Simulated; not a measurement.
**PrSi3: one candidate of a structure search**

Aim: relax a trial structure of PrSi3 and see where it ends.

Method: DFT PBE, scalar-relativistic, plane waves, PAW; 4f electrons in the core of a trivalent norm-conserving potential.

## (1) The structure to begin with

The structure is cubic, space group Fm-3m (No. 225). Conventional cell: a = 7.246 Å, b = 7.246 Å, c = 7.246 Å, α = 90.00°, β = 90.00°, γ = 90.00°. Pr (site symmetry m-3m) has 8 Si at 3.14 Å in its first shell of neighbours. Si (site symmetry m-3m) is surrounded by 8 Si at 3.14 Å. Si (site symmetry -43m) has 4 Pr at 3.14 Å and 4 Si at 3.14 Å in its first shell of neighbours.

Coordinates:

```cif
data_structure
_symmetry_space_group_name_H-M 'Fm-3m'
_symmetry_Int_Tables_number 225
_cell_length_a 7.2460
_cell_length_b 7.2460
_cell_length_c 7.2460
_cell_angle_alpha 90.000
_cell_angle_beta 90.000
_cell_angle_gamma 90.000
_cell_volume 380.45
loop_
_atom_site_label
_atom_site_type_symbol
_atom_site_symmetry_multiplicity
_atom_site_Wyckoff_symbol
_atom_site_fract_x
_atom_site_fract_y
_atom_site_fract_z
_atom_site_occupancy
Pr1 Pr 4 a 0.00000 0.00000 0.00000 1
Si1 Si 4 b 0.50000 0.00000 0.00000 1
Si2 Si 8 c 0.25000 0.25000 0.75000 1
```

The cell is invented: species swapped into a database cell of PrMg3 (Fm-3m, No. 225), with Si on the Mg sites. The dimensions are guesses.

## (2) A first look at the guess

Input file input.yaml:

```yaml
crystal:
  lattice:
    - [0.0, 3.62299432, 3.62299432]
    - [3.62299432, 0.0, 3.62299432]
    - [3.62299432, 3.62299432, 0.0]
  atoms:
    - { symbol: Pr, position: [0.0, 0.0, 0.0] }
    - { symbol: Si, position: [0.5, 0.5, 0.5] }
    - { symbol: Si, position: [0.75, 0.75, 0.75] }
    - { symbol: Si, position: [0.25, 0.25, 0.25] }
basis:
  ecutwfc: 660
kpoints:
  mp_grid: { grid: [4, 4, 4] }
hamiltonian:
  xc: pbe
  pseudopotentials:
    kind: paw
    paw: { Pr: "pseudopotentials/pbe/nc/lanthanide_3plus/Pr.nc.paw" }
scf:
  occupations: { method: gaussian, width: 0.1 }
  lower_state_search: "off"
output:
  forces: true
  stress: true
  eigenvalues: true
```

Run with:

```sh
$ dft run input.yaml --threads 1 --pin off --max-ram 2560MiB --backend cpu --events-out ev --progress --plain --runs-dir out
```

The log of the run (excerpt; [...] marks lines left out):

```text
Warning: RAYON_NUM_THREADS=1 ignored (pool sized by the plan → 1); use --threads N
Pr: read from a norm-conserving record beside PAW files; such a site has no one-centre terms, and under a hybrid no exact exchange with its core (scaled_semilocal), whatever hamiltonian.pseudopotentials.frozen_core_exchange says
[...]
Pseudopotentials: kind: paw
Pseudopotential: Pr, nc, valence charge 11, recommended cutoff 653.07327 eV (normal), <dir>
Pseudopotential: Si, paw, valence charge 4, recommended cutoff 420 eV (normal), Si.paw
Functional definition: PBE
[...]
Crystal: 4 atoms, lattice volume = 95.111 Å³
Basis set: ecut = 660 eV, 3695 PW (Γ), exchange–correlation on 90×90×90 points (8 copies of the dense FFT grid, shifted against one another)
Bands: 16, of which v1, the nominal top of the filled ones, is band 12 counted from 1 (11 counted from 0)
Symmetry: 48 space group operations
Space group: Fm-3m (ITA 225), of the structure as read, at distance tolerance 4.6e-5 Å
k-points: 8 of 64
[...]
SCF iter   1: F=—  HF=-2908.988927 eV  |F-HF|=—  |Δ(HF+E_count)|=         —  Δρ=2.16e-2  dr2=1.14e0  ethr=3.10e-3  ⟨swp⟩=5.1  Hψ=674  notcnv=0
[...]
SCF iter   7: F=-2908.677682 eV  HF=-2908.677682 eV  |F-HF|=4.09e-12  |Δ(HF+E_count)|=   1.26e-8  Δρ=4.22e-7  dr2=1.55e-10  ethr=6.31e-11  ⟨swp⟩=3.0  Hψ=442  notcnv=0
[...]
SCF converged after 7 iterations
Free energy (F): -2908.677682 eV
[...]
E sigma→0 (E₀):  -2908.667478 eV
Entropy (-TS):   -0.020409 eV (-5.102 meV/atom)
Fermi energy:    8.114796 eV
[...]
--- Forces (eV/Å), atoms counted from 1 ---
  atom   1  Pr    -0.00000000     0.00000000     0.00000000
  atom   2  Si    -0.00000000     0.00000000    -0.00000000
  atom   3  Si     0.00000000    -0.00000000     0.00000000
  atom   4  Si     0.00000000    -0.00000000     0.00000000
[...]
--- Stress (GPa, compression-positive) ---
       -6.738113       0.000000      -0.000000
       -0.000000      -6.738113      -0.000000
        0.000000      -0.000000      -6.738113
  P = ⅓ Tr σ = -6.7381 GPa (-67.381 kbar)
--- Band table (eV; the first three rows and the last of 8) ---
  k-point 0: bands = ["-28.2546", "-10.2115", "-10.2115", "-10.2115", "-1.7597", "3.0995", "4.5444", "5.4354", "5.4354", "5.4354", "7.1109", "7.1109", "7.1109", "8.7887", "8.7887", "10.9981"]
[...]
```

Wall time 2.5 s (1 thread of Intel Xeon at 2.70GHz, shared host); peak memory 0.38 GiB.

Read-out: pressure -6.7 GPa, largest force 0.00 eV/Å, gap on this mesh none (metal). A guess like this is first relaxed loosely on the coarse mesh.

## (3) Rough relaxation on the coarse mesh

Changes to input.yaml since step 2:

```diff
@@ -26 +26,6 @@
   eigenvalues: true
+relax:
+  adjacent_minimum: "off"
+  f_tol: 0.04
+  max_steps: 70
+  cell: { stress_tol: 0.4 }
```

Run with:

```sh
$ dft run input.yaml --threads 1 --pin off --max-ram 2560MiB --backend cpu --events-out ev --progress --plain --runs-dir out
```

The log of the run:

```text
Warning: RAYON_NUM_THREADS=1 ignored (pool sized by the plan → 1); use --threads N
Pr: read from a norm-conserving record beside PAW files; such a site has no one-centre terms, and under a hybrid no exact exchange with its core (scaled_semilocal), whatever hamiltonian.pseudopotentials.frozen_core_exchange says
Engine: dft, x86_64-unknown-linux-gnu
[... 4 set-up lines as earlier in the session ...]
  parameter kappa = 0.804
  parameter beta = 0.06672455060314922
  exchange = pbe_x(kappa = kappa, mu = beta*pi^2/3)
  correlation = pbe_c(beta = beta)
Crystal: 4 atoms, lattice volume = 95.111 Å³
Basis set: ecut = 660 eV, 3695 PW (Γ), exchange–correlation on 90×90×90 points (8 copies of the dense FFT grid, shifted against one another)
Bands: 16, of which v1, the nominal top of the filled ones, is band 12 counted from 1 (11 counted from 0)
[... 2 set-up lines as earlier in the session ...]
k-points: 8 of 64
Non-local potential: Pr, projectors of the file, l = 0: 2, l = 1: 2, l = 2: 2, l = 3: 1
Non-local potential: Si, projectors of the file, l = 0: 2, l = 1: 2, l = 2: 2
PAW form: soft (Blöchl's): semilocal exchange-correlation on the pseudo side does not see the compensation charge
PAW one-centre angular grid: Si, 110 points (default); XC on 64 Gauss nodes
Initial density: superposition of atomic densities (chi_scale 0.1, normalization cell, long waves kept (reshape's long-wave potential 0.00 eV rms))
Initial wavefunctions: pseudopotential atomic-orbital guess
Functional: x = pbe(κ = 0.804, μ = 0.2195149727645171), c = pbe(β = 0.06672455060314922)
SCF iter   1: F=—  HF=-2908.988927 eV  |F-HF|=—  |Δ(HF+E_count)|=         —  Δρ=2.16e-2  dr2=1.14e0  ethr=3.10e-3  ⟨swp⟩=5.1  Hψ=674  notcnv=0
preconditioner: auto → none  [insulator: Δε(μ)=0.307 eV  Ē_g=5.292 eV  σ=0.100 eV  W_gap=0.64  n_scr=14 (ndim 8)  ℏωp=14.7 eV  f_vac=0.000  D(μ)=4.42/eV (n_scr^D=50)  ε∞_Penn≈8.8]
SCF iter   2: F=—  HF=-2908.701882 eV  |F-HF|=—  |Δ(HF+E_count)|=   2.87e-1  Δρ=6.60e-3  dr2=9.60e-2  ethr=3.10e-3  ⟨swp⟩=3.2  Hψ=312  notcnv=0  defer=2
SCF iter   3: F=—  HF=-2908.676931 eV  |F-HF|=—  |Δ(HF+E_count)|=   2.50e-2  Δρ=3.39e-3  dr2=9.68e-3  ethr=4.17e-4  ⟨swp⟩=2.6  Hψ=250  notcnv=0  defer=2
SCF iter   4: F=—  HF=-2908.677494 eV  |F-HF|=—  |Δ(HF+E_count)|=   5.63e-4  Δρ=6.97e-4  dr2=3.25e-4  ethr=4.21e-5  ⟨swp⟩=2.5  Hψ=193  notcnv=0  defer=2
SCF iter   5: F=—  HF=-2908.677651 eV  |F-HF|=—  |Δ(HF+E_count)|=   1.57e-4  Δρ=9.36e-5  dr2=4.50e-6  ethr=1.41e-6  ⟨swp⟩=2.0  Hψ=209  notcnv=0  defer=2
SCF iter   6: F=—  HF=-2908.677682 eV  |F-HF|=—  |Δ(HF+E_count)|=   3.11e-5  Δρ=6.29e-6  dr2=1.45e-8  ethr=4.35e-10  ⟨swp⟩=6.2  Hψ=782  notcnv=0
SCF iter   7: F=-2908.677682 eV  HF=-2908.677682 eV  |F-HF|=2.73e-12  |Δ(HF+E_count)|=   1.28e-8  Δρ=4.21e-7  dr2=1.53e-10  ethr=6.30e-11  ⟨swp⟩=3.0  Hψ=442  notcnv=0
SCF 1 converged in 7 iterations: F = -2908.677682 eV  dr2 = 1.53e-10
relax step   1: F+E_penalty+E_count = -2908.67768213 eV  Δ(F+E_penalty+E_count) = +0.000e0 eV  max|allowed force component| = 5.551e-17 eV/Å  Δτ_max = 0.0000 Å  P = -6.738 GPa  Ω = 95.111 Å³  (7 SCF iters, dr2 threshold 1.00e-7 eV, accepted)
Crystal: 4 atoms, lattice volume = 82.123 Å³
Basis set: ecut = 660 eV, 3143 PW (Γ), exchange–correlation on 90×90×90 points (8 copies of the dense FFT grid, shifted against one another)
Initial density: handed on by an earlier stage of this run
Initial wavefunctions: those handed on with the density
iter 1 solved again at ethr=1.51e-4 eV; its pass at ethr=3.10e-3 eV (dr2=3.46e-2 eV) is discarded
SCF iter   1: F=—  HF=-2908.941824 eV  |F-HF|=—  |Δ(HF+E_count)|=         —  Δρ=4.14e-3  dr2=3.52e-2  ethr=1.51e-4  ⟨swp⟩=1.0  Hψ=943  notcnv=0
preconditioner: auto → none  [insulator: Δε(μ)=0.449 eV  Ē_g=9.923 eV  σ=0.100 eV  W_gap=0.68  n_scr=14 (ndim 8)  ℏωp=18.8 eV  f_vac=0.000  D(μ)=5.02/eV (n_scr^D=58)  ε∞_Penn≈4.6]
SCF iter   2: F=—  HF=-2908.931767 eV  |F-HF|=—  |Δ(HF+E_count)|=   1.01e-2  Δρ=1.52e-3  dr2=1.74e-3  ethr=1.51e-4  ⟨swp⟩=2.1  Hψ=179  notcnv=0
SCF iter   3: F=—  HF=-2908.931218 eV  |F-HF|=—  |Δ(HF+E_count)|=   5.49e-4  Δρ=5.99e-4  dr2=2.16e-4  ethr=7.56e-6  ⟨swp⟩=2.0  Hψ=213  notcnv=0
SCF iter   4: F=—  HF=-2908.931230 eV  |F-HF|=—  |Δ(HF+E_count)|=   1.25e-5  Δρ=2.62e-4  dr2=4.31e-5  ethr=9.39e-7  ⟨swp⟩=1.8  Hψ=169  notcnv=0
SCF iter   5: F=—  HF=-2908.931226 eV  |F-HF|=—  |Δ(HF+E_count)|=   4.76e-6  Δρ=5.89e-5  dr2=1.91e-6  ethr=1.87e-7  ⟨swp⟩=2.4  Hψ=198  notcnv=0
SCF iter   6: F=-2908.931226 eV  HF=-2908.931226 eV  |F-HF|=5.47e-9  |Δ(HF+E_count)|=   7.23e-8  Δρ=9.32e-6  dr2=3.85e-8  ethr=1.74e-9  ⟨swp⟩=6.6  Hψ=660  notcnv=0
SCF 2 converged in 6 iterations: F = -2908.931226 eV  dr2 = 3.85e-8
relax step   2: F+E_penalty+E_count = -2908.93122563 eV  Δ(F+E_penalty+E_count) = -2.535e-1 eV  max|allowed force component| = 1.203e-16 eV/Å  Δτ_max = 0.0000 Å  P = +1.530 GPa  Ω = 82.123 Å³  energy of the carried Pulay correction = +1.440e-4 eV  (6 SCF iters, dr2 threshold 4.00e-7 eV, accepted)
Crystal: 4 atoms, lattice volume = 84.251 Å³
Basis set: ecut = 660 eV, 3287 PW (Γ), exchange–correlation on 90×90×90 points (8 copies of the dense FFT grid, shifted against one another)
iter 1 solved again at ethr=4.84e-6 eV; its pass at ethr=3.10e-3 eV (dr2=1.11e-3 eV) is discarded
SCF iter   1: F=—  HF=-2908.939501 eV  |F-HF|=—  |Δ(HF+E_count)|=         —  Δρ=7.62e-4  dr2=1.16e-3  ethr=4.84e-6  ⟨swp⟩=2.4  Hψ=894  notcnv=0
preconditioner: auto → none  [insulator: Δε(μ)=0.462 eV  Ē_g=9.842 eV  σ=0.100 eV  W_gap=0.66  n_scr=14 (ndim 8)  ℏωp=18.5 eV  f_vac=0.000  D(μ)=4.66/eV (n_scr^D=58)  ε∞_Penn≈4.5]
SCF iter   2: F=—  HF=-2908.939175 eV  |F-HF|=—  |Δ(HF+E_count)|=   3.26e-4  Δρ=2.63e-4  dr2=5.41e-5  ethr=4.84e-6  ⟨swp⟩=2.0  Hψ=168  notcnv=0
SCF iter   3: F=—  HF=-2908.939192 eV  |F-HF|=—  |Δ(HF+E_count)|=   1.70e-5  Δρ=1.06e-4  dr2=7.64e-6  ethr=2.35e-7  ⟨swp⟩=2.0  Hψ=211  notcnv=0
SCF iter   4: F=—  HF=-2908.939192 eV  |F-HF|=—  |Δ(HF+E_count)|=   8.28e-7  Δρ=2.74e-5  dr2=4.10e-7  ethr=3.32e-8  ⟨swp⟩=2.2  Hψ=174  notcnv=0
iter 5 did not close the SCF: its close was put off for the readings that it lacked (scf_convergence_deferred on its scf_iter line)
SCF iter   5: F=-2908.939192 eV  HF=-2908.939192 eV  |F-HF|=1.56e-9  |Δ(HF+E_count)|=   1.06e-7  Δρ=2.46e-6  dr2=2.88e-9  ethr=1.78e-9  ⟨swp⟩=2.6  Hψ=222  notcnv=0
SCF iter   6: F=-2908.939192 eV  HF=-2908.939192 eV  |F-HF|=1.18e-11  |Δ(HF+E_count)|=   2.79e-9  Δρ=3.92e-7  dr2=4.23e-11  ethr=1.25e-11  ⟨swp⟩=1.8  Hψ=396  notcnv=0
SCF 3 converged in 6 iterations: F = -2908.939192 eV  dr2 = 4.23e-11
relax step   3: F+E_penalty+E_count = -2908.93919172 eV  Δ(F+E_penalty+E_count) = -7.966e-3 eV  max|allowed force component| = 9.252e-17 eV/Å  Δτ_max = 0.0000 Å  P = -0.290 GPa  Ω = 84.251 Å³  energy of the carried Pulay correction = +1.190e-4 eV  (6 SCF iters, dr2 threshold 4.00e-7 eV, accepted)
Initial wavefunctions: pseudopotential atomic-orbital guess (no wavefunctions were taken with the density)
iter 1 solved again at ethr=2.10e-7 eV; its pass at ethr=3.10e-3 eV (dr2=4.83e-5 eV) is discarded
SCF iter   1: F=—  HF=-2908.938960 eV  |F-HF|=—  |Δ(HF+E_count)|=         —  Δρ=3.70e-5  dr2=6.13e-8  ethr=2.10e-7  ⟨swp⟩=3.2  Hψ=1127  notcnv=0
preconditioner: auto → none  [insulator: Δε(μ)=0.459 eV  Ē_g=9.844 eV  σ=0.100 eV  W_gap=0.66  n_scr=14 (ndim 8)  ℏωp=18.5 eV  f_vac=0.000  D(μ)=4.69/eV (n_scr^D=58)  ε∞_Penn≈4.5]
SCF iter   2: F=—  HF=-2908.938988 eV  |F-HF|=—  |Δ(HF+E_count)|=   2.81e-5  Δρ=1.87e-5  dr2=1.52e-8  ethr=2.66e-10  ⟨swp⟩=2.9  Hψ=239  notcnv=0
iter 3 did not close the SCF: its close was put off for the readings that it lacked (scf_convergence_deferred on its scf_iter line)
SCF iter   3: F=-2908.938988 eV  HF=-2908.938988 eV  |F-HF|=4.87e-11  |Δ(HF+E_count)|=   1.85e-7  Δρ=7.43e-7  dr2=3.25e-10  ethr=6.61e-11  ⟨swp⟩=2.1  Hψ=223  notcnv=0
iter 4 did not close the SCF: its close was put off for the readings that it lacked (scf_convergence_deferred on its scf_iter line)
SCF iter   4: F=-2908.938988 eV  HF=-2908.938988 eV  |F-HF|=2.59e-11  |Δ(HF+E_count)|=  8.73e-11  Δρ=1.55e-7  dr2=4.03e-11  ethr=1.41e-12  ⟨swp⟩=2.0  Hψ=216  notcnv=0
iter 5 did not close the SCF: its close was put off for the readings that it lacked (scf_convergence_deferred on its scf_iter line)
SCF iter   5: F=-2908.938988 eV  HF=-2908.938988 eV  |F-HF|=2.73e-12  |Δ(HF+E_count)|=  8.64e-12  Δρ=6.54e-8  dr2=7.25e-13  ethr=1.00e-12  ⟨swp⟩=1.0  Hψ=128  notcnv=0
iter 6 did not close the SCF: its close was put off for the readings that it lacked (scf_convergence_deferred on its scf_iter line)
SCF iter   6: F=-2908.938988 eV  HF=-2908.938988 eV  |F-HF|=9.09e-13  |Δ(HF+E_count)|=  3.64e-12  Δρ=1.46e-8  dr2=4.09e-14  ethr=1.00e-12  ⟨swp⟩=1.0  Hψ=128  notcnv=0
SCF iter   7: F=-2908.938988 eV  HF=-2908.938988 eV  |F-HF|=0.00e0  |Δ(HF+E_count)|=    0.00e0  Δρ=2.22e-9  dr2=5.70e-15  ethr=1.00e-12  ⟨swp⟩=2.0  Hψ=312  notcnv=0
SCF 4 converged in 7 iterations: F = -2908.938988 eV  dr2 = 5.70e-15
relax step   4: F+E_penalty+E_count = -2908.93898799 eV  Δ(F+E_penalty+E_count) = +2.037e-4 eV  max|allowed force component| = 1.203e-16 eV/Å  Δτ_max = 0.0000 Å  P = -0.287 GPa  Ω = 84.251 Å³  stress off target by 2.87e-1 GPa  SCF on the basis re-selected at this cell (its energy is not comparable with the rows above)  (7 SCF iters)
basis re-selected at this cell: Δ(F+E_penalty+E_count) = +2.037e-4 eV, ΔP = +0.002 GPa vs the last step (what re-selecting the basis moved, of the pressure what is left beyond the Pulay correction that the steps carried, after the strain that the cell walked since its last selection, with what the two solves' SCF thresholds leave and, on support functions, any second-order correction that the steps lacked; it is no measure of the basis error at this ecutwfc). This SCF's stress stands 2.87e-1 GPa from its target on what of the cell is left free (relax.cell.stress_tol is 4.00e-1 GPa) and its largest allowed force component is 1.20e-16 eV/Å (relax.f_tol is 4.00e-2 eV/Å): within both
SCF converged after 7 iterations
Free energy (F): -2908.938988 eV
Harris-Foulkes:  -2908.938988 eV  (|F-HF|=0.00e0)
Internal energy: -2908.915561 eV  (E = F + TS)
E sigma→0 (E₀):  -2908.927275 eV
Entropy (-TS):   -0.023427 eV (-5.857 meV/atom)
Fermi energy:    9.494349 eV
--- Per-component energies (eV) ---
  E_band       = -21.708336
  E_kinetic    = 348.533875
  E_local      = -463.631668  (includes V_loc(G=0)·N_el)
  E_nonlocal   = 140.873605
  E_hartree    = 135.661421
  E_xc         = -398.346020
  E_vxc        = -313.678222  (∫ρ·V_xc dr)
  E_paw        = -1535.927400  (= ΣΔE_a)
  E_vpaw       = -5.128771  (= ΣTr[D̂ρ^β])
  E_aug_tail   = 0.000005  (compensation charges beyond the density's cutoff)
  E_ewald      = -1136.079379
  E_smearing   = -0.023427  (= −TS)
  E_closure    = 0.000000  (closes the sum)
  Σ components = -2908.938988   (vs F -2908.938988, Δ=0.00e0)
--- Forces (eV/Å), atoms counted from 1 ---
  atom   1  Pr    -0.00000000     0.00000000     0.00000000
  atom   2  Si     0.00000000     0.00000000    -0.00000000
  atom   3  Si     0.00000000     0.00000000    -0.00000000
  atom   4  Si    -0.00000000    -0.00000000     0.00000000
  max |Σ_I F_I| component: 1.48e-16 eV/Å
--- Stress (GPa, compression-positive) ---
       -0.287206      -0.000000      -0.000000
       -0.000000      -0.287206      -0.000000
       -0.000000      -0.000000      -0.287206
  P = ⅓ Tr σ = -0.2872 GPa (-2.872 kbar)
--- Band table (eV; the first three rows and the last of 8) ---
  k-point 0: bands = ["-26.5084", "-8.5506", "-8.5506", "-8.5506", "-0.9567", "4.7495", "6.4381", "6.4381", "6.4381", "6.5159", "8.3344", "8.3344", "8.3344", "9.9838", "9.9838", "12.9684"]
  k-point 1: bands = ["-26.5060", "-8.6409", "-8.5604", "-8.5604", "-0.2947", "3.2192", "5.1525", "6.3681", "6.3681", "8.0554", "8.0554", "8.3908", "10.6633", "11.3249", "11.5603", "11.5603"]
  k-point 2: bands = ["-26.5035", "-8.7263", "-8.5702", "-8.5702", "1.1585", "1.4146", "4.7824", "6.0727", "6.0727", "8.3794", "9.1620", "9.1620", "10.1255", "10.1255", "12.0532", "13.6358"]
  k-point 7: bands = ["-26.5019", "-8.6615", "-8.6615", "-8.6076", "1.7880", "2.3122", "2.3122", "5.1742", "7.8193", "7.8193", "10.0514", "10.1975", "10.3655", "12.0971", "12.3986", "12.3986"]
--- Relaxed structure (3 steps of the walk, 3 accepted, 1 SCFs on fresh bases) ---
  F+E_penalty+E_count = -2908.93898799 eV   max|allowed force component| = 1.203e-16 eV/Å   (the final SCF, on the basis selected at the relaxed cell)
  cell:  # Å, volume = 84.2509 Å³
    - [-7.643058049343385e-35, 3.4794840232206634, 3.4794840232206634]
    - [3.4794840232206634, 2.929838918914964e-34, 3.4794840232206634]
    - [3.4794840232206634, 3.4794840232206634, -2.6750703172701844e-34]
  atoms:
    - { symbol: Pr, position: [-7.195780104098204e-34, 7.07949585462836e-34, 4.532317056717491e-34] }
    - { symbol: Si, position: [0.5, 0.5, 0.5] }
    - { symbol: Si, position: [0.75, 0.75, 0.75] }
    - { symbol: Si, position: [0.25, 0.25, 0.25] }
```

Wall time 9.5 s (1 thread of Intel Xeon at 2.70GHz, shared host); peak memory 0.39 GiB.

The steps of the relaxation:

```
step  energy from step 1 (eV/cell)  largest force component (eV/Å)  pressure (GPa)  volume (Å³)
   1                        0.0000                          0.0000           -6.74        95.11
   2                       -0.2535                          0.0000            1.53        82.12
   3                       -0.2615                          0.0000           -0.29        84.25
   4                       -0.2613                          0.0000           -0.29        84.25
```

Step 1 is the start. Step 4 repeats the geometry before it on a plane-wave basis chosen anew for that cell, so its energy need not be comparable with the rows above.

Lengths and angles in the start's conventional setting:

|  | before | after | change |
| --- | --- | --- | --- |
| a (Å) | 7.246 | 6.959 | -4.0 % |
| b (Å) | 7.246 | 6.959 | -4.0 % |
| c (Å) | 7.246 | 6.959 | -4.0 % |
| volume (Å³/atom) | 23.78 | 21.06 | -11.4 % |
| shortest distance (Å) | 3.138 | 3.013 | -4.0 % |
| space group (0.01 Å) | Fm-3m | Fm-3m | same |

The run keeps the 48 symmetry operations of the start, so it could not have lowered the symmetry.

[end of part 1 of 2]
